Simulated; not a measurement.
# Cu12Pt: the cost of one run

Program: an electronic-structure code. Level of theory: DFT PBE, scalar-relativistic, plane waves, PAW. These are calculated values, not measurements.

## (1) The system as given

It takes space group Pmm2 (No. 25, orthorhombic). Conventional cell: a = 3.615 Å, b = 5.112 Å, c = 28.370 Å, α = 90.00°, β = 90.00°, γ = 90.00°. Cu (site symmetry m) has 7 Cu at 2.56 Å in its first shell of neighbours. Cu (site symmetry mm2) has 11 Cu at 2.56 Å in its first shell of neighbours. Cu (site symmetry m) has 12 Cu at 2.56 Å in its first shell of neighbours. Cu (site symmetry mm2) has 12 Cu at 2.56 Å in its first shell of neighbours. Around Cu (site symmetry m) lie 11 Cu at 2.56 Å. Around Cu (site symmetry mm2) lie 7 Cu at 2.56 Å and 2 Pt at 2.68 Å. Only part of the 10 independent sites is listed.

Coordinates:

```xyz
13
Lattice="5.1124 0.0000 0.0000 0.0000 3.6150 0.0000 0.0000 0.0000 28.3705" Properties=species:S:1:pos:R:3 pbc="T T T"
Cu    1.2781    1.8075   10.0000
Cu    3.8343    1.8075   10.0000
Cu    0.0000    0.0000   11.2781
Cu    2.5562    0.0000   11.2781
Cu    1.2781    1.8075   12.5562
Cu    3.8343    1.8075   12.5562
Cu    0.0000    0.0000   13.8343
Cu    2.5562    0.0000   13.8343
Cu    1.2781    1.8075   15.1124
Cu    3.8343    1.8075   15.1124
Cu    0.0000    0.0000   16.3905
Cu    2.5562    0.0000   16.3905
Pt    0.0000    1.8075   18.3705
```

Slab cut from the bulk at the bulk's listed lattice constants, lower half held.

## (2) Relaxing the atoms

input.yaml

```yaml
crystal:
  lattice:
    - [5.11238202, 0.0, 0.0]
    - [0.0, 3.615, 0.0]
    - [0.0, 0.0, 28.3704773096]
  atoms:
    - { symbol: Cu, position: [0.25, 0.5, 0.3524790891] }
    - { symbol: Cu, position: [0.75, 0.5, 0.3524790891] }
    - { symbol: Cu, position: [0.0, 0.0, 0.3975292798] }
    - { symbol: Cu, position: [0.5, 0.0, 0.3975292798] }
    - { symbol: Cu, position: [0.25, 0.5, 0.4425794705] }
    - { symbol: Cu, position: [0.75, 0.5, 0.4425794705] }
    - { symbol: Cu, position: [0.0, 0.0, 0.4876296698] }
    - { symbol: Cu, position: [0.5, 0.0, 0.4876296698] }
    - { symbol: Cu, position: [0.25, 0.5, 0.5326798605] }
    - { symbol: Cu, position: [0.75, 0.5, 0.5326798605] }
    - { symbol: Cu, position: [0.0, 0.0, 0.5777300512] }
    - { symbol: Cu, position: [0.5, 0.0, 0.5777300512] }
    - { symbol: Pt, position: [0.0, 0.5, 0.6475209109], spin: 2.0 }
basis:
  ecutwfc: 420.0
  fft_grid_basis: typed
kpoints:
  mp_grid: { grid: [5, 7, 1] }
hamiltonian:
  xc: pbe
  pseudopotentials: { kind: paw }
scf:
  occupations: { method: gaussian, width: 0.1 }
output:
  forces: true
  eigenvalues: true
  populations: true
efield:
  axis: 3
  dipole_correction: true
  ramp_width: 0.04
magnetization:
  spin_polarized: true
relax:
  adjacent_minimum: "off"
  f_tol: 0.04
  max_steps: 40
  constraints: [{ sites: [0, 1, 2, 3, 4, 5] }]
```

On the command line:

```console
dft run input.yaml --threads 4 --pin off --max-ram 8847MiB --backend cpu --events-out ev --progress --plain --runs-dir out
```

What time and memory should one allow on 4 threads of Arm Neoverse V2, shared host?

About 12 min, with a peak of 2.5 GiB.
